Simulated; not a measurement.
# ZrSe3: where the electrons are

For ZrSe3 at its listed geometry, this session asks how the density differs from that of free atoms, which states sit where, where a hole goes, where an added electron goes, how the density follows a moved atom, how compression changes the bonding charge and how the functional moves the density.

Program: an electronic-structure code. Level of theory: DFT PBE, scalar-relativistic, plane waves, PAW. These are calculated values, not measurements.

## Step 1: Starting point

Symmetry: P2_1/m, No. 11, monoclinic system. The conventional cell has a = 5.411 Å, b = 3.749 Å, c = 9.444 Å, α = 90.00°, β = 97.48°, γ = 90.00°. Zr (site symmetry m) has 8 Se at 2.72 to 2.87 Å as nearest neighbours. Se (site symmetry m) is surrounded by 4 Zr at 2.72 to 2.87 Å. Around Se (site symmetry m) lie 1 Se at 2.34 Å and 2 Zr at 2.73 Å. Around Se (site symmetry m) lie 1 Se at 2.34 Å and 2 Zr at 2.74 Å.

Coordinates:

```
Zr Se
1.0
     5.41090    0.00000    0.00000
     0.00000    3.74880    0.00000
    -1.22942    0.00000    9.36363
Zr Se
2 6
Direct
  0.28500 0.25000 0.65600
  0.71500 0.75000 0.34400
  0.76200 0.25000 0.55400
  0.23800 0.75000 0.44600
  0.45600 0.25000 0.17400
  0.54400 0.75000 0.82600
  0.88800 0.25000 0.16900
  0.11200 0.75000 0.83100
```

The structure comes from the Crystallography Open Database.

## Step 2: Ground state at the listed geometry

Contents of input.yaml:

```yaml
crystal:
  lattice:
    - [5.4109, 0.0, 0.0]
    - [0.0, 3.7488, 0.0]
    - [-1.2294209091, 0.0, 9.3636349901]
  atoms:
    - { symbol: Zr, position: [0.285, 0.25, 0.656] }
    - { symbol: Zr, position: [0.715, 0.75, 0.344] }
    - { symbol: Se, position: [0.762, 0.25, 0.554] }
    - { symbol: Se, position: [0.238, 0.75, 0.446] }
    - { symbol: Se, position: [0.456, 0.25, 0.174] }
    - { symbol: Se, position: [0.544, 0.75, 0.826] }
    - { symbol: Se, position: [0.888, 0.25, 0.169] }
    - { symbol: Se, position: [0.112, 0.75, 0.831] }
basis:
  ecutwfc: 500
  fft_grid_basis: typed
kpoints:
  mp_grid: { grid: [6, 8, 4] }
hamiltonian:
  xc: pbe
  pseudopotentials: { kind: paw }
scf:
  occupations: { method: gaussian, width: 0.05 }
output:
  forces: true
  stress: true
  eigenvalues: true
  bader: true
  write_density: true
  volumetric_format: npy
  elf: true
```

Run with:

```console
$ dft run input.yaml --threads 2 --pin off --max-ram 4096MiB --backend cpu --events-out ev --progress --plain --runs-dir out
```

The program printed (excerpt; [...] marks lines left out):

```text
Warning: RAYON_NUM_THREADS=2 ignored (pool sized by the plan → 2); use --threads N
[...]
Pseudopotentials: kind: paw
Pseudopotential: Zr, paw, valence charge 12, recommended cutoff 420 eV (normal), Zr.paw
Pseudopotential: Se, paw, valence charge 16, recommended cutoff 420 eV (normal), Se.paw
Functional definition: PBE
[...]
Crystal: 8 atoms, lattice volume = 189.936 Å³
Basis set: ecut = 500 eV, 4769 PW (Γ), exchange–correlation on 80×60×144 points (8 copies of the dense FFT grid, shifted against one another)
Bands: 72, of which v1, the nominal top of the filled ones, is band 60 counted from 1 (59 counted from 0)
Symmetry: 4 space group operations
Space group: P21/m (ITA 11), of the structure as read, at distance tolerance 5.7e-5 Å
[...]
  atom   6  Se     0.38703551    -0.00000000     0.08219850
  atom   7  Se     0.39836407     0.00000000    -0.11202280
  atom   8  Se    -0.39836407    -0.00000000     0.11202280
[...]
--- Stress (GPa, compression-positive) ---
        3.466557      -0.000000      -0.031687
       -0.000000       2.559262      -0.000000
       -0.031687      -0.000000       3.196815
  P = ⅓ Tr σ = 3.0742 GPa (30.742 kbar)
--- Band table (eV; the first three rows and the last of 70) ---
[...]
--- Bader charges: 8 sites ---
  site symbol  charge [e]  shift [e]
     0     Zr      1.8392     0.0008
     1     Zr      1.8392     0.0008
     2     Se     -0.9685     0.0003
     3     Se     -0.9685     0.0003
     4     Se     -0.4358     0.0002
     5     Se     -0.4358     0.0002
     6     Se     -0.4350     0.0002
     7     Se     -0.4350     0.0002
  estimated error of the sums over rays = 5.5e-4 e
```

Run time: 2.1 min. Hardware: 2 threads of Arm Neoverse N1, shared host; peak memory 1.1 GiB.

## Step 3: The fields of the base run

Density in a lattice plane of the grid's cell (edges 5.41 and 9.44 Å, at 0.250 of the third edge), which holds Zr and Se.

Ten even steps from ' ' (0.01 e/Å³) to '@' (33.23 e/Å³):
```
                            
                            
                            
                            
                            
        ....                
      ..  ..                
        ..          ..::    
                    ##@@..  
                    ....    
                            
                            
                            
                            
                            
            ++++        ====
          ..##==      ..##++
                            
                            
                            
```
Columns run along the first of these edges and rows up along the second, over one cell in 14 and 20 even steps from the bottom left corner. Atoms in the plane (fractional): Zr at (0.28, 0.66), Se at (0.76, 0.55), Se at (0.46, 0.17), Se at (0.89, 0.17).

ELF in the same plane.

Values, 12 rows by 6 columns:
```
0.02 0.04 0.02 0.03 0.02 0.01
0.06 0.12 0.04 0.12 0.05 0.01
0.08 0.15 0.53 0.09 0.07 0.08
0.31 0.80 0.40 0.11 0.72 0.76
0.71 0.58 0.72 0.37 0.73 0.52
0.35 0.08 0.08 0.35 0.70 0.70
0.05 0.07 0.06 0.08 0.63 0.54
0.29 0.02 0.09 0.46 0.18 0.31
0.76 0.09 0.67 0.77 0.43 0.74
0.69 0.14 0.73 0.17 0.63 0.19
0.84 0.10 0.87 0.79 0.48 0.84
0.16 0.02 0.27 0.17 0.06 0.52
```
Columns run along the first of these edges and rows up along the second, over one cell in 6 and 12 even steps from the bottom left corner. Atoms in the plane (fractional): Zr at (0.28, 0.66), Se at (0.76, 0.55), Se at (0.46, 0.17), Se at (0.89, 0.17).

Both are smooth fields of the valence electrons: close to the nuclei they are not physical.

The highest ELF values outside the cores: 0.89 beside Se, off the lines to its neighbours, 1.0 Å from Se; 0.85 on the Se–Zr line, 0.9 Å from Se; 0.85 in the shell around Se, 0.9 Å from Se.

The reference for the deformation density is the superposition of neutral spherical atoms (taken from a run stopped after its first cycle, not shown).

Deformation density: the crystal less neutral atoms. These are valence pseudo-densities (PAW): inside the atomic spheres they are not the true ones.

Deformation density in a lattice plane of the grid's cell (edges 5.41 and 9.44 Å, at 0.250 of the third edge), which holds Zr and Se.

Ten even steps from '0' (-150.72 × 10⁻³ e/Å³) to '9' (84.81 × 10⁻³ e/Å³):
```
66666666666666
66665556666666
66655556666666
66654456666566
55542345566566
64356534566666
75550655787678
97543567996579
76433457864457
55555556545545
55566555578865
55555555667765
65555566666666
65555567766677
54554467667677
33443445166155
54555654276255
76667995576589
66666776666677
66666666666666
```
Columns run along the first of these edges and rows up along the second, over one cell in 14 and 20 even steps from the bottom left corner. Atoms in the plane (fractional): Zr at (0.28, 0.66), Se at (0.76, 0.55), Se at (0.46, 0.17), Se at (0.89, 0.17).

*What does the deformation density say about the bonding?*

- Se–Se (2.34 Å): Δρ is +0.06 e/Å³ at the midpoint.
- Se–Zr (2.72 Å): Δρ is +0.09 e/Å³ at the midpoint.
- Se–Zr (2.87 Å): Δρ is +0.05 e/Å³ at the midpoint.
- In all about 0.21 e an atom is rearranged against the free atoms.
- Bader charges: Zr +1.84 and Se −0.97 to −0.43 e.

*Does the calculation give a gap?*

It is gapped, with a Kohn–Sham gap of 0.37 eV on the k-point mesh.

## Step 4: Densities by energy window

The windows are set from the levels of the base run, in eV from its Fermi level.

input.yaml, as its differences from that of step 2:

```diff
@@ -24,9 +24,28 @@
   occupations: { method: gaussian, width: 0.05 }
+  n_extra_bands: 8
 output:
   forces: true
-  stress: true
+  stress: false
   eigenvalues: true
-  bader: true
-  write_density: true
+  bader: false
+  write_density: false
   volumetric_format: npy
-  elf: true
+  band_densities:
+    - { e_range: [-0.78, -0.17] }
+    - { e_range: [0.18, 0.79] }
+    - { e_range: [-6.15, -4.15] }
+    - { e_range: [-4.15, -2.17] }
+    - { e_range: [-6.16, -0.15] }
+    - { e_range: [-13.1, -10.97] }
+    - { e_range: [-15.11, -14.26] }
+  dos:
+    e_range: [-30, 8]
+    de: 0.02
+    method: { smearing: { sigma: 0.03, scheme: gaussian } }
+    projected: { site_lists: { Se: [Se], Zr: [Zr] } }
+checkpoint:
+  read: start.run
+  write: ck
+  compress: false
+  write_wavefunctions: false
+  write_every: 100000
```

Run with:

```console
$ dft run input.yaml --threads 2 --pin off --max-ram 4096MiB --backend cpu --events-out ev --progress --plain --runs-dir out
```

The program printed:

```text
Warning: RAYON_NUM_THREADS=2 ignored (pool sized by the plan → 2); use --threads N
scf.n_extra_bands = 8 over 60 filled bands (N_el = 120.0): the run solves 68 bands
Engine: dft, aarch64-unknown-linux-gnu
Pseudopotentials: kind: paw
Pseudopotential: Zr, paw, valence charge 12, recommended cutoff 420 eV (normal), Zr.paw
Pseudopotential: Se, paw, valence charge 16, recommended cutoff 420 eV (normal), Se.paw
Functional definition: PBE
  parameter kappa = 0.804
  parameter beta = 0.06672455060314922
  exchange = pbe_x(kappa = kappa, mu = beta*pi^2/3)
  correlation = pbe_c(beta = beta)
Crystal: 8 atoms, lattice volume = 189.936 Å³
Basis set: ecut = 500 eV, 4769 PW (Γ), exchange–correlation on 80×60×144 points (8 copies of the dense FFT grid, shifted against one another)
Bands: 68, of which v1, the nominal top of the filled ones, is band 60 counted from 1 (59 counted from 0)
Symmetry: 4 space group operations
Space group: P21/m (ITA 11), of the structure as read, at distance tolerance 5.7e-5 Å
k-points: 70 of 192
Non-local potential: Zr, projectors of the file, l = 0: 3, l = 1: 2, l = 2: 2, l = 3: 2
Non-local potential: Se, projectors of the file, l = 0: 2, l = 1: 2, l = 2: 3, l = 3: 1
PAW form: soft (Blöchl's): semilocal exchange-correlation on the pseudo side does not see the compensation charge
PAW one-centre angular grid: Zr, 590 points (default); XC on 64 Gauss nodes
PAW one-centre angular grid: Se, 590 points (default); XC on 64 Gauss nodes
Initial density: read from a saved state, or passed on in memory by an earlier SCF of this step, an earlier step, the calling program or the single point that the run made first
Stability of the state it starts from, as read at its close in the unpolarized treatment: not read negative (Ritz values of 1 − χ₀K, real part plus size of imaginary part, from 1.0 to 1.1, by its mixing steps under the symmetry group of the SCF that read it)
Initial wavefunctions: pseudopotential atomic-orbital guess
Functional: x = pbe(κ = 0.804, μ = 0.2195149727645171), c = pbe(β = 0.06672455060314922)
iter 1 solved again at ethr=3.47e-8 eV; its pass at ethr=3.10e-3 eV (dr2=4.16e-5 eV) is discarded
SCF iter   1: F=—  HF=-41190.598523 eV  |F-HF|=—  |Δ(HF+E_count)|=         —  Δρ=3.06e-6  dr2=3.00e-8  ethr=3.47e-8  ⟨swp⟩=3.3  Hψ=31468  notcnv=0
preconditioner: auto → Resta (q_TF=auto, 2.527 Å⁻¹)  ε∞=6.0  [insulator: Δε(μ)=0.371 eV  Ē_g=7.990 eV  σ=0.050 eV  W_gap=1.00  n_scr=52 (ndim 8)  ℏωp=17.9 eV  f_vac=0.062  D(μ)=0.00/eV (n_scr^D=0)  ε∞_Penn≈6.0]
SCF iter   2: F=-41190.598523 eV  HF=-41190.598523 eV  |F-HF|=9.01e-9  |Δ(HF+E_count)|=   1.70e-8  Δρ=1.73e-6  dr2=1.00e-8  ethr=2.50e-11  ⟨swp⟩=6.6  Hψ=19289  notcnv=0
SCF 1 converged in 2 iterations: F = -41190.598523 eV  dr2 = 1.00e-8
NSCF: frozen V_eff on 25 k-points
SCF converged after 2 iterations
Free energy (F): -41190.598523 eV
Harris-Foulkes:  -41190.598523 eV  (|F-HF|=9.01e-9)
Internal energy: -41190.598523 eV  (E = F + TS)
E sigma→0 (E₀):  -41190.598523 eV
Fermi energy:    9.775653 eV
--- Per-component energies (eV) ---
  E_band       = -2454.804358
  E_kinetic    = 1381.457498
  E_local      = -16412.157741  (includes V_loc(G=0)·N_el)
  E_nonlocal   = -3415.907831
  E_hartree    = 7907.247060
  E_xc         = -952.722232
  E_vxc        = -976.431795  (∫ρ·V_xc dr)
  E_paw        = -17375.103402  (= ΣΔE_a)
  E_vpaw       = 1153.742466  (= ΣTr[D̂ρ^β])
  E_aug_tail   = -0.001234  (compensation charges beyond the density's cutoff)
  E_ewald      = -12323.410640
  E_smearing   = -0.000000  (= −TS)
  E_closure    = -0.000000  (closes the sum)
  Σ components = -41190.598523   (vs F -41190.598523, Δ=0.00e0)
--- Forces (eV/Å), atoms counted from 1 ---
  atom   1  Zr     0.00318804    -0.00000000     0.06478008
  atom   2  Zr    -0.00318804     0.00000000    -0.06478008
  atom   3  Se     0.03000880    -0.00000000     0.21967703
  atom   4  Se    -0.03000880     0.00000000    -0.21967703
  atom   5  Se    -0.38703344     0.00000000    -0.08218996
  atom   6  Se     0.38703344    -0.00000000     0.08218996
  atom   7  Se     0.39836165     0.00000000    -0.11201227
  atom   8  Se    -0.39836165    -0.00000000     0.11201227
  max |Σ_I F_I| component: 5.55e-17 eV/Å
--- Band table (eV; the first three rows and the last of 70) ---
  k-point 0: bands = ["-39.4659", "-39.4652", "-38.2583", "-38.2582", "-38.1659", "-38.1659", "-38.1597", "-38.1597", "-38.1542", "-38.1542", "-38.1268", "-38.1268", "-38.1185", "-38.1185", "-37.9570", "-37.9568", "-37.9538", "-37.9538", "-37.9390", "-37.9389", "-37.9361", "-37.9361", "-37.2854", "-37.2840", "-37.2818", "-37.2816", "-37.2725", "-37.2713", "-37.2710", "-37.2696", "-37.2645", "-37.2641", "-17.5981", "-17.5698", "-17.4905", "-17.4840", "-17.4299", "-17.4121", "-5.3074", "-4.9858", "-3.2954", "-2.2691", "-1.4618", "-1.4399", "3.6423", "3.9995", "4.9667", "5.1196", "5.2977", "6.4462", "6.6073", "7.1141", "7.6133", "8.5092", "8.7612", "8.9014", "8.9200", "9.0165", "9.4918", "9.5912", "10.3209", "10.6985", "12.2943", "12.4962", "12.6653", "12.8008", "13.1166", "13.1687"]
  k-point 1: bands = ["-39.4659", "-39.4652", "-38.2583", "-38.2582", "-38.1659", "-38.1659", "-38.1597", "-38.1597", "-38.1542", "-38.1542", "-38.1268", "-38.1268", "-38.1185", "-38.1185", "-37.9570", "-37.9568", "-37.9538", "-37.9538", "-37.9390", "-37.9389", "-37.9361", "-37.9361", "-37.2854", "-37.2840", "-37.2818", "-37.2816", "-37.2725", "-37.2713", "-37.2710", "-37.2696", "-37.2645", "-37.2641", "-17.5980", "-17.5698", "-17.4905", "-17.4840", "-17.4299", "-17.4121", "-5.2705", "-5.0350", "-3.2782", "-2.2690", "-1.4625", "-1.4393", "3.6762", "3.9863", "4.5171", "5.1275", "5.8915", "6.4418", "6.5989", "7.1410", "7.6508", "8.4651", "8.5669", "8.8674", "8.9061", "9.0110", "9.4760", "9.5451", "10.2161", "10.8092", "12.3088", "12.4639", "12.6747", "12.8121", "13.0507", "13.1466"]
  k-point 2: bands = ["-39.4659", "-39.4652", "-38.2583", "-38.2582", "-38.1659", "-38.1659", "-38.1597", "-38.1597", "-38.1542", "-38.1542", "-38.1268", "-38.1268", "-38.1185", "-38.1185", "-37.9570", "-37.9568", "-37.9538", "-37.9538", "-37.9390", "-37.9389", "-37.9361", "-37.9361", "-37.2854", "-37.2840", "-37.2818", "-37.2816", "-37.2725", "-37.2713", "-37.2710", "-37.2696", "-37.2645", "-37.2641", "-17.5979", "-17.5699", "-17.4905", "-17.4840", "-17.4299", "-17.4121", "-5.2050", "-5.1124", "-3.2613", "-2.2689", "-1.4631", "-1.4388", "3.7357", "3.9426", "4.3025", "5.1275", "6.2979", "6.4372", "6.5914", "7.2407", "7.6889", "8.0924", "8.5457", "8.8586", "8.9117", "9.0046", "9.4642", "9.4983", "10.1732", "10.8629", "12.3006", "12.4708", "12.6849", "12.8124", "12.9967", "13.1345"]
  k-point 69: bands = ["-39.4596", "-39.4596", "-38.2538", "-38.2538", "-38.1696", "-38.1696", "-38.1582", "-38.1582", "-38.1541", "-38.1541", "-38.1278", "-38.1278", "-38.1199", "-38.1199", "-37.9560", "-37.9560", "-37.9533", "-37.9533", "-37.9384", "-37.9384", "-37.9356", "-37.9356", "-37.2853", "-37.2853", "-37.2816", "-37.2816", "-37.2714", "-37.2714", "-37.2701", "-37.2701", "-37.2636", "-37.2636", "-17.6508", "-17.6508", "-17.5460", "-17.5460", "-17.4069", "-17.4069", "-4.5171", "-4.5171", "-2.4669", "-2.4669", "-2.1137", "-2.1137", "4.4958", "4.4958", "5.7932", "5.7932", "6.0321", "6.0321", "6.6087", "6.6087", "6.8798", "6.8798", "7.5205", "7.5205", "7.9404", "7.9404", "8.1909", "8.1909", "10.2253", "10.2253", "12.1773", "12.1773", "12.4520", "12.4520", "13.0141", "13.0141"]
--- Band densities, each state counted as filled ---
  window                                       electrons  max residual (eV)  cut levels
  e_range: [-0.78, -0.17]                       1.114583             1.6e-6           0
  e_range: [0.18, 0.79]                         0.854167             8.2e-7           0
  e_range: [-6.15, -4.15]                       7.593750             2.3e-6           0
  e_range: [-4.15, -2.17]                      12.895833             1.9e-6           0
  e_range: [-6.16, -0.15]                      32.000000             2.3e-6           0
  e_range: [-13.1, -10.97]                      8.000000             2.2e-6           0
  e_range: [-15.11, -14.26]                     4.000000             2.1e-6           0
```

Wall time 64 s (2 threads of Arm Neoverse N1, shared host); peak memory 1 GiB.

| window (eV from the valence-band maximum) | what it holds | electrons a cell | main Löwdin character |
| --- | --- | --- | --- |
| −14.9 to −14.1 eV | a separate group of bands (semicore or deep states) | 4.00 | Se 4s (80 %) and Se 4p (10 %) |
| −12.9 to −10.8 eV | a separate group of bands | 8.00 | Se 4s (85 %) |
| −6.0 to 0.0 eV | the whole upper valence band | 32.00 | Se 4p (80 %) and Zr 4d (15 %) |
| −6.0 to −4.0 eV | the lower third of the upper valence band | 7.59 | Se 4p (80 %) and Zr 4d (10 %) |
| −4.0 to −2.0 eV | the middle third of the upper valence band | 12.90 | Se 4p (80 %) and Zr 4d (15 %) |
| −0.6 to 0.0 eV | the top of the valence band | 1.11 | Se 4p (80 %) and Zr 4d (20 %) |
| +0.4 to +1.0 eV | the bottom of the conduction band | 0.85 | Se 4p (65 %) and Zr 4d (25 %) |

Density of the top of the valence band, scaled to one electron a cell, in a lattice plane of the grid's cell (edges 5.41 and 9.44 Å, at 0.250 of the third edge), which holds Zr and Se.

Values in 10⁻³ per Å³, 12 rows by 6 columns:
```
  0.12   0.11   0.13   0.14   0.11   0.07
  0.11   0.73   0.54   0.58   0.08   0.07
  0.25   6.01   4.30   2.59   0.11   0.25
  2.48   5.44  10.02   1.64   5.47   5.42
 13.26  11.68  10.55  10.79  27.38  12.82
  4.13   1.21   1.18   4.26  16.48  17.06
  0.30   0.34   0.22   0.73   3.53   2.82
  1.55   0.12   0.27   2.27   0.50   2.23
  7.63   0.22   1.98  15.03   0.95  15.86
  6.05   0.64   5.55 -10.82   0.47  -8.23
  9.07   1.04   9.18   8.49   1.47  16.26
  0.86   0.16   1.12   0.90   0.25   1.69
```
Columns run along the first of these edges and rows up along the second, over one cell in 6 and 12 even steps from the bottom left corner. Atoms in the plane (fractional): Zr at (0.28, 0.66), Se at (0.76, 0.55), Se at (0.46, 0.17), Se at (0.89, 0.17).

Projected on a minimal set of atomic orbitals (Löwdin), they are Se 4p (80 %) and Zr 4d (20 %). In space (atomic cells sized by Bader volumes) the density divides as Se about 85 % and Zr about 15 %. It nearly vanishes midway along Se–Se contacts. 

(Part 1 of 4 ends here.)
